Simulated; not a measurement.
**GeN2 (singlet): correlated methods under varied settings**

Aim: run GeN2 (singlet) at one geometry under a spread of methods and options, and see what each costs and gives.

Computed with an electronic-structure code, Gaussian basis. Level: the settings change from run to run.

37 further runs of the same task are left out: 13 for a known fault of the program, 10 that didn't finish, 14 set aside as unsound or not needed.

## (1) What is computed

The geometry is a PBE0/def2-TZVP stationary point (not a proven minimum) of the parent state, kept for this charge and spin. No spin-orbit coupling is included. The filled d shell of Ge may be among the frozen orbitals whatever the setting's name suggests; the logs give the count.

3 atoms, charge 0, spin multiplicity 1.

Atoms are counted from 1 here; the program's logs count them from 0.

Bond lengths: Ge1–N2 1.961 Å, N2–N3 1.116 Å. Angles: Ge1–N2–N3 180.0°.

## (2) MP2 on RHF/cc-pVDZ

The input, in.yaml:

```yaml
crystal:
  periodic: [false, false, false]
  atoms:
    - {symbol: Ge, position_ang: [0.000000, 0.000000, 1.679400]}
    - {symbol: N, position_ang: [0.000000, 0.000000, -0.281900]}
    - {symbol: N, position_ang: [0.000000, 0.000000, -1.397500]}
basis:
  gaussian: {orbitals: cc-pVDZ}
magnetization: {spin_polarized: false}
correlation: {method: mp2, electrons: outside_noble_gas}
```

Command:

```sh
> dft run in.yaml --threads 1 --pin off --events-out ev --progress --plain --max-ram 2393MiB
```

The log of the run:

```text
Functional definition: HF
  name "HF"
  cite "Fock, Z. Phys. 61, 126 (1930) doi:10.1007/BF01340294"
  parent pbe
  exchange = exact_x
  correlation = 0
605 factors; integrals over basis functions are off by at most 5.0e-4 eV
mean field evaluation 1: about -59432.3777 eV, gradient 1.6e1 eV
mean field evaluation 2: about -59432.7342 eV, gradient 1.7e1 eV
mean field evaluation 4: about -59434.1418 eV, gradient 3.3e0 eV
mean field evaluation 8: about -59434.2382 eV, gradient 8.9e-1 eV
mean field evaluation 16: about -59434.2463 eV, gradient 1.7e-6 eV
mean field evaluation 32: about -59415.8599 eV, gradient 1.1e1 eV
mean field -59434.24632293 eV, -2184.1682663886 hartree, gradient 3.0e-6 eV, S^2 0.000000; 4 other end points of the search recorded, 0 dependent functions left out; unrestricted orbitals would lower it
unrestricted determinant -59435.32961826 eV, -2184.2080767577 hartree, S^2 1.0598
16 core orbitals not correlated: weight in the atoms' cores, before any rotation towards them, 0.998 or more for the frozen orbitals, at most 0.002 for the correlated occupied ones
reference -59434.24632293 eV, -2184.1682663886 hartree; 7, 7 occupied and 32, 32 virtual orbitals, 605 factors
second order -10.44137388 eV of doubles, -0.00000000 eV of singles
Total energy: -59444.68769681 eV, -2184.5519798011 hartree
```

It took 1.7 s on 1 thread of Arm Neoverse V1, shared host.

## (3) CCSD on RHF/def2-SVPD

Changes to in.yaml since step 2:

```diff
@@ -7,4 +7,5 @@
 basis:
-  gaussian: {orbitals: cc-pVDZ}
+  gaussian: {orbitals: def2-SVPD}
 magnetization: {spin_polarized: false}
-correlation: {method: mp2, electrons: outside_noble_gas}
+correlation: {method: ccsd, electrons: valence}
+scf: {lower_state_search: off}
```

Same command.

The log of the run:

```text
Functional definition: HF
  name "HF"
  cite "Fock, Z. Phys. 61, 126 (1930) doi:10.1007/BF01340294"
  parent pbe
  exchange = exact_x
  correlation = 0
these checks for a lower state are left out or cut short: stability, starts, cluster_reference, orbital_swaps, neighbouring_geometries, increment
761 factors; integrals over basis functions are off by at most 8.3e-4 eV
mean field evaluation 1: about -59423.2636 eV, gradient 1.7e1 eV
mean field evaluation 2: about -59423.6235 eV, gradient 1.8e1 eV
mean field evaluation 4: about -59425.1651 eV, gradient 3.4e0 eV
mean field evaluation 8: about -59425.2682 eV, gradient 9.8e-1 eV
mean field evaluation 16: about -59425.2777 eV, gradient 1.9e-6 eV
mean field -59425.27772045 eV, -2183.8386763266 hartree, gradient 2.3e-6 eV, S^2 0.000000; 0 other end points of the search recorded, 0 dependent functions left out
11 core orbitals not correlated: weight in the atoms' cores, before any rotation towards them, 1.000 or more for the frozen orbitals, at most 0.000 for the correlated occupied ones
reference -59425.27772045 eV, -2183.8386763266 hartree; 12, 12 occupied and 55, 55 virtual orbitals, 761 factors
second order -14.56634275 eV of doubles, -0.00000000 eV of singles
cycle   1  -13.88776765 eV  change    6.8e-1 eV  update   1.2e-1
cycle   2  -14.48502335 eV  change   -6.0e-1 eV  update   4.6e-2
cycle   3  -14.63690923 eV  change   -1.5e-1 eV  update   2.8e-2
cycle   4  -14.62466410 eV  change    1.2e-2 eV  update   1.2e-2
cycle   5  -14.63471265 eV  change   -1.0e-2 eV  update   8.3e-3
cycle   6  -14.63634629 eV  change   -1.6e-3 eV  update   3.8e-3
cycle   7  -14.63480387 eV  change    1.5e-3 eV  update   1.9e-3
cycle   8  -14.63549321 eV  change   -6.9e-4 eV  update   1.2e-3
cycle   9  -14.63558893 eV  change   -9.6e-5 eV  update   6.7e-4
cycle  10  -14.63541918 eV  change    1.7e-4 eV  update   3.0e-4
cycle  11  -14.63563447 eV  change   -2.2e-4 eV  update   1.2e-4
cycle  12  -14.63558104 eV  change    5.3e-5 eV  update   3.7e-5
cycle  13  -14.63560217 eV  change   -2.1e-5 eV  update   1.4e-5
Total energy: -59439.91332262 eV, -2184.3765247861 hartree
Checks for a lower state left out: stability, starts, cluster_reference, orbital_swaps, neighbouring_geometries, increment
```

Wall time 2 s (1 thread of Arm Neoverse V1, shared host).

From the report: correlation -14.6356 eV; T1 0.018; largest double amplitude 0.13.

## (4) BCCD/cc-pVDZ

Changes to in.yaml since step 3:

```diff
@@ -7,5 +7,6 @@
 basis:
-  gaussian: {orbitals: def2-SVPD}
+  gaussian: {orbitals: cc-pVDZ}
 magnetization: {spin_polarized: false}
-correlation: {method: ccsd, electrons: valence}
-scf: {lower_state_search: off}
+hamiltonian: {xc: {name: PBE0}}
+correlation: {method: bccd, electrons: outside_noble_gas}
+output: {forces: true}
```

Launched as before.

The log of the run:

```text
Functional definition: PBE0
  name "PBE0"
  cite "Adamo & Barone, J. Chem. Phys. 110, 6158 (1999) doi:10.1063/1.478522"
  cite "Perdew, Burke & Ernzerhof, Phys. Rev. Lett. 77, 3865 (1996) doi:10.1103/PhysRevLett.77.3865"
  parent pbe
  parameter a = 0.25
  parameter kappa = 0.804
  parameter beta = 0.06672455060314922
  exchange = (1 - a)*pbe_x(kappa = kappa, mu = beta*pi^2/3) + a*exact_x
  correlation = pbe_c(beta = beta)
605 factors; integrals over basis functions are off by at most 5.0e-4 eV
mean field evaluation 1: about -59479.3874 eV, gradient 4.1e1 eV
mean field evaluation 2: about -59479.5146 eV, gradient 4.0e1 eV
mean field evaluation 4: about -59484.1577 eV, gradient 1.3e1 eV
mean field evaluation 8: about -59484.6284 eV, gradient 2.1e-1 eV
mean field evaluation 16: about -59484.6331 eV, gradient 5.5e-5 eV
mean field evaluation 32: about -59484.6358 eV, gradient 1.0e-1 eV
mean field -59484.63314539 eV, -2186.0199479605 hartree, gradient 6.9e-6 eV, S^2 0.000000; 2 other end points of the search recorded, 0 dependent functions left out; unrestricted orbitals would lower it
unrestricted determinant -59435.32961826 eV, -2184.2080767577 hartree, S^2 1.0598
16 core orbitals not correlated: weight in the atoms' cores, before any rotation towards them, 0.998 or more for the frozen orbitals, at most 0.001 for the correlated occupied ones
reference -59433.67840847 eV, -2184.1473959172 hartree; 7, 7 occupied and 32, 32 virtual orbitals, 605 factors
second order -11.08831064 eV of doubles, -0.32242486 eV of singles
cycle   1  -10.55226166 eV  change    8.4e-1 eV  update   1.4e-1
cycle   2  -11.01469330 eV  change   -4.6e-1 eV  update   7.9e-2
cycle   3  -11.20660041 eV  change   -1.9e-1 eV  update   2.4e-2
cycle   4  -11.23152061 eV  change   -2.5e-2 eV  update   1.5e-2
cycle   5  -11.23366614 eV  change   -2.1e-3 eV  update   8.9e-3
cycle   6  -11.24029786 eV  change   -6.6e-3 eV  update   6.0e-3
cycle   7  -11.24006752 eV  change    2.3e-4 eV  update   3.3e-3
cycle   8  -11.23944324 eV  change    6.2e-4 eV  update   1.2e-3
cycle   9  -11.23984628 eV  change   -4.0e-4 eV  update   6.1e-4
cycle  10  -11.23977185 eV  change    7.4e-5 eV  update   3.3e-4
cycle  11  -11.23971891 eV  change    5.3e-5 eV  update   1.6e-4
cycle  12  -11.23985449 eV  change   -1.4e-4 eV  update   6.4e-5
cycle  13  -11.23981222 eV  change    4.2e-5 eV  update   2.5e-5
cycle  14  -11.23984599 eV  change   -3.4e-5 eV  update   9.6e-6
cycle  15  -11.23984936 eV  change   -3.4e-6 eV  update   3.4e-6
cycle  16  -11.23984888 eV  change    4.8e-7 eV  update   1.5e-6
WARN: the results are in doubt because among natural orbitals full CI differs from the method by -0.095 eV
the calculation of the forces begins
Total energy: -59444.91825735 eV, -2184.5604527448 hartree
Atom 0 at     0.000000     0.000000     1.679400 Å, force     0.000000    -0.000000     0.948621 eV/Å
Atom 1 at     0.000000     0.000000    -0.281900 Å, force     0.000000     0.000000     1.403928 eV/Å
Atom 2 at     0.000000     0.000000    -1.397500 Å, force     0.000000     0.000000    -2.352549 eV/Å
Dipole moment:    -0.000000    -0.000000    -0.055833 e Å
In doubt: among natural orbitals full CI differs from the method by -0.095 eV
```

It took 7 s on 1 thread of Arm Neoverse V1, shared host.

From the report: correlation -11.2398 eV; largest double amplitude 0.15. The program marks this result as in doubt; its last lines say why.

## (5) BCCD on RHF/cc-pVDZ

The input, in.yaml:

```yaml
crystal:
  periodic: [false, false, false]
  atoms:
    - {symbol: Ge, position_ang: [0.000000, 0.000000, 1.679400]}
    - {symbol: N, position_ang: [0.000000, 0.000000, -0.281900]}
    - {symbol: N, position_ang: [0.000000, 0.000000, -1.397500]}
basis:
  gaussian: {orbitals: cc-pVDZ, point_charges: [{charge: -0.50, position_ang: [4.343, -0.868, 0.319]}]}
magnetization: {spin_polarized: false}
correlation: {method: bccd, electrons: valence}
scf: {lower_state_search: light}
```

The command is unchanged.

The log of the run:

```text
Functional definition: HF
  name "HF"
  cite "Fock, Z. Phys. 61, 126 (1930) doi:10.1007/BF01340294"
  parent pbe
  exchange = exact_x
  correlation = 0
605 factors; integrals over basis functions are off by at most 5.0e-4 eV
mean field evaluation 1: about -59432.5194 eV, gradient 1.6e1 eV
mean field evaluation 2: about -59432.8744 eV, gradient 1.7e1 eV
mean field evaluation 4: about -59434.2586 eV, gradient 3.3e0 eV
mean field evaluation 8: about -59434.3537 eV, gradient 8.8e-1 eV
mean field evaluation 16: about -59434.3615 eV, gradient 3.9e-6 eV
mean field evaluation 32: about -59434.3597 eV, gradient 3.7e-1 eV
mean field evaluation 64: about -59434.2693 eV, gradient 7.4e-1 eV
mean field evaluation 96: about -59424.9799 eV, gradient 6.5e0 eV
mean field -59434.36153236 eV, -2184.1725002570 hartree, gradient 3.9e-6 eV, S^2 0.000000; 6 other end points of the search recorded, 0 dependent functions left out; unrestricted orbitals would lower it
mean field evaluation 128: about -59435.1542 eV, gradient 2.2e0 eV
determinant -59434.36153236 eV, -2184.1725002570 hartree, with singles and doubles -59445.65499052 eV, -2184.5875271893 hartree
determinant -59434.17294694 eV, -2184.1655698706 hartree, with singles and doubles -59445.48873648 eV, -2184.5814174662 hartree
determinant -59434.36153236 eV, -2184.1725002570 hartree, with singles and doubles -59445.65472144 eV, -2184.5875173009 hartree
determinant -59434.17294694 eV, -2184.1655698706 hartree, with singles and doubles -59445.48986422 eV, -2184.5814589098 hartree
11 core orbitals not correlated: weight in the atoms' cores, before any rotation towards them, 1.000 or more for the frozen orbitals, at most 0.000 for the correlated occupied ones
reference -59434.36153236 eV, -2184.1725002570 hartree; 12, 12 occupied and 32, 32 virtual orbitals, 605 factors
second order -10.89901513 eV of doubles, -0.00000000 eV of singles
cycle   1  -11.25324879 eV  change    4.0e-2 eV  update   1.5e-2
cycle   2  -11.25717215 eV  change   -3.9e-3 eV  update   5.9e-3
cycle   3  -11.25908540 eV  change   -1.9e-3 eV  update   1.9e-3
cycle   4  -11.25771077 eV  change    1.4e-3 eV  update   5.8e-4
cycle   5  -11.25769080 eV  change    2.0e-5 eV  update   2.5e-4
cycle   6  -11.25782622 eV  change   -1.4e-4 eV  update   1.7e-4
cycle   7  -11.25768934 eV  change    1.4e-4 eV  update   1.0e-4
cycle   8  -11.25762854 eV  change    6.1e-5 eV  update   5.7e-5
cycle   9  -11.25761246 eV  change    1.6e-5 eV  update   2.7e-5
cycle  10  -11.25760003 eV  change    1.2e-5 eV  update   1.0e-5
Total energy: -59445.61913238 eV, -2184.5862094273 hartree
```

It took 4.6 s on 1 thread of Arm Neoverse V1, shared host.

From the report: correlation -11.2576 eV; largest double amplitude 0.13.

## (6) CCSDT(Q) on UHF/STO-3G

The input, in.yaml:

```yaml
crystal:
  periodic: [false, false, false]
  atoms:
    - {symbol: Ge, position_ang: [0.000000, 0.000000, 1.679400]}
    - {symbol: N, position_ang: [0.000000, 0.000000, -0.281900]}
    - {symbol: N, position_ang: [0.000000, 0.000000, -1.397500]}
basis:
  gaussian: {orbitals: STO-3G}
magnetization: {spin_polarized: true, initial_magnetization: 0}
correlation: {method: ccsdt_q, electrons: outside_noble_gas}
output: {forces: true}
```

Same command.

The log of the run:

```text
Functional definition: HF
  name "HF"
  cite "Fock, Z. Phys. 61, 126 (1930) doi:10.1007/BF01340294"
  parent pbe
  exchange = exact_x
  correlation = 0
389 factors; integrals over basis functions are off by at most 3.5e-8 eV
mean field evaluation 1: about -58750.8746 eV, gradient 9.8e0 eV
mean field evaluation 2: about -58750.9148 eV, gradient 9.8e0 eV
mean field evaluation 4: about -58751.5611 eV, gradient 1.3e0 eV
mean field evaluation 8: about -58751.6011 eV, gradient 9.7e-3 eV
mean field evaluation 16: about -58751.7130 eV, gradient 9.6e-1 eV
mean field evaluation 32: about -58752.7010 eV, gradient 6.2e-2 eV
mean field evaluation 64: about -58751.6011 eV, gradient 2.5e-6 eV
mean field evaluation 96: about -58751.9878 eV, gradient 4.3e-2 eV
mean field evaluation 128: about -58752.7010 eV, gradient 7.1e-2 eV
mean field evaluation 160: about -58747.9412 eV, gradient 6.6e0 eV
mean field evaluation 192: about -58751.6011 eV, gradient 1.8e-2 eV
mean field evaluation 224: about -58749.4824 eV, gradient 6.4e-2 eV
mean field evaluation 256: about -58746.5347 eV, gradient 3.8e-1 eV
mean field evaluation 288: about -58746.2739 eV, gradient 1.1e-1 eV
mean field evaluation 320: about -58747.9144 eV, gradient 1.1e1 eV
mean field evaluation 352: about -58751.9877 eV, gradient 3.1e-2 eV
mean field evaluation 384: about -58746.4918 eV, gradient 1.5e0 eV
mean field evaluation 416: about -58752.6996 eV, gradient 2.0e-1 eV
mean field evaluation 448: about -58750.0415 eV, gradient 1.2e1 eV
mean field evaluation 480: about -58748.7371 eV, gradient 2.2e-2 eV
mean field evaluation 512: about -58752.7013 eV, gradient 2.6e-2 eV
mean field evaluation 544: about -58749.4855 eV, gradient 3.2e-1 eV
mean field evaluation 576: about -58748.6849 eV, gradient 2.8e0 eV
mean field evaluation 608: about -58752.6862 eV, gradient 2.7e-1 eV
mean field evaluation 640: about -58751.9649 eV, gradient 2.3e-1 eV
mean field evaluation 672: about -58752.5636 eV, gradient 7.0e-1 eV
mean field evaluation 704: about -58752.3989 eV, gradient 1.8e0 eV
mean field evaluation 736: about -58751.9885 eV, gradient 7.9e-2 eV
mean field evaluation 768: about -58748.7981 eV, gradient 2.1e0 eV
mean field evaluation 800: about -58751.6011 eV, gradient 3.0e-6 eV
mean field -58752.70030528 eV, -2159.1219122085 hartree, gradient 2.6e-6 eV, S^2 1.044840; 15 other end points of the search recorded, 0 dependent functions left out
determinant -58752.70030528 eV, -2159.1219122085 hartree, with singles and doubles -58757.63542596 eV, -2159.3032745482 hartree
determinant -58751.98784019 eV, -2159.0957295991 hartree, with singles and doubles -58756.78949043 eV, -2159.2721869909 hartree
determinant -58751.60108582 eV, -2159.0815166383 hartree, with singles and doubles -58756.86177168 eV, -2159.2748432778 hartree
determinant -58749.48276926 eV, -2159.0036699407 hartree, with singles and doubles -58754.28832468 eV, -2159.1802708450 hartree
16 core orbitals not correlated, not the lowest: weight in the atoms' cores, before any rotation towards them, 0.964 or more for the frozen orbitals, at most 0.025 for the correlated occupied ones
reference -58752.70030528 eV, -2159.1219122085 hartree; 7, 7 occupied and 5, 5 virtual orbitals, 389 factors
second order -4.51448291 eV of doubles, -0.00000000 eV of singles
cycle   1  -4.48116088 eV  change    3.3e-2 eV  update   9.1e-2
cycle   2  -4.80622026 eV  change   -3.3e-1 eV  update   5.2e-2
cycle   3  -5.01043308 eV  change   -2.0e-1 eV  update   3.6e-2
cycle   4  -5.04107804 eV  change   -3.1e-2 eV  update   2.6e-2
cycle   5  -5.07737651 eV  change   -3.6e-2 eV  update   2.4e-2
cycle   6  -5.16204459 eV  change   -8.5e-2 eV  update   2.3e-2
cycle   7  -5.28341023 eV  change   -1.2e-1 eV  update   2.1e-2
cycle   8  -5.35903303 eV  change   -7.6e-2 eV  update   1.6e-2
cycle   9  -5.45108330 eV  change   -9.2e-2 eV  update   8.4e-3
cycle  10  -5.41403314 eV  change    3.7e-2 eV  update   4.2e-3
cycle  11  -5.43350507 eV  change   -1.9e-2 eV  update   3.1e-3
cycle  12  -5.42691096 eV  change    6.6e-3 eV  update   1.5e-3
cycle  13  -5.43668303 eV  change   -9.8e-3 eV  update   1.4e-3
cycle  14  -5.43862622 eV  change   -1.9e-3 eV  update   4.8e-4
cycle  15  -5.43757171 eV  change    1.1e-3 eV  update   2.3e-4
cycle  16  -5.43790411 eV  change   -3.3e-4 eV  update   1.1e-4
cycle  17  -5.43776632 eV  change    1.4e-4 eV  update   4.6e-5
cycle  18  -5.43777805 eV  change   -1.2e-5 eV  update   2.7e-5
cycle  19  -5.43782016 eV  change   -4.2e-5 eV  update   1.5e-5
cycle  20  -5.43783629 eV  change   -1.6e-5 eV  update   5.2e-6
cycle  21  -5.43783832 eV  change   -2.0e-6 eV  update   2.3e-6
cycle  22  -5.43783883 eV  change   -5.1e-7 eV  update   1.1e-6
cycle  23  -5.43783727 eV  change    1.6e-6 eV  update   5.6e-7
cycle  24  -5.43783576 eV  change    1.5e-6 eV  update   3.4e-7
cycle  25  -5.43783606 eV  change   -3.0e-7 eV  update   1.9e-7
cycle  26  -5.43783605 eV  change    7.6e-9 eV  update   1.2e-7
perturbative correction -0.09109992 eV, -0.0033478602 hartree
WARN: the results are in doubt because among natural orbitals full CI differs from the method by +0.954 eV
the calculation of the forces begins
Total energy: -58758.22924125 eV, -2159.3250968577 hartree
Atom 0 at     0.000000     0.000000     1.679400 Å, force    -0.000000    -0.000000    -1.617513 eV/Å
Atom 1 at     0.000000     0.000000    -0.281900 Å, force    -0.000000     0.000000    16.666927 eV/Å
Atom 2 at     0.000000     0.000000    -1.397500 Å, force     0.000000     0.000000   -15.049414 eV/Å
Dipole moment:    -0.000000    -0.000000    -0.132777 e Å
In doubt: among natural orbitals full CI differs from the method by +0.954 eV
```

It took 19 s on 1 thread of Arm Neoverse V1, shared host; peak memory 0.33 GiB.

From the report: ⟨S²⟩ of the determinant 1.045 (pure singlet: 0.00); correlation -5.5289 eV; T1 0.021; largest double amplitude 0.82. The determinant is far from a pure spin state, so its energy mixes those of several spin states (harmless only where they are near-degenerate, as at dissociation). Mind the lines of doubt at the end of the log.

(Part 1 of 2 ends here.)
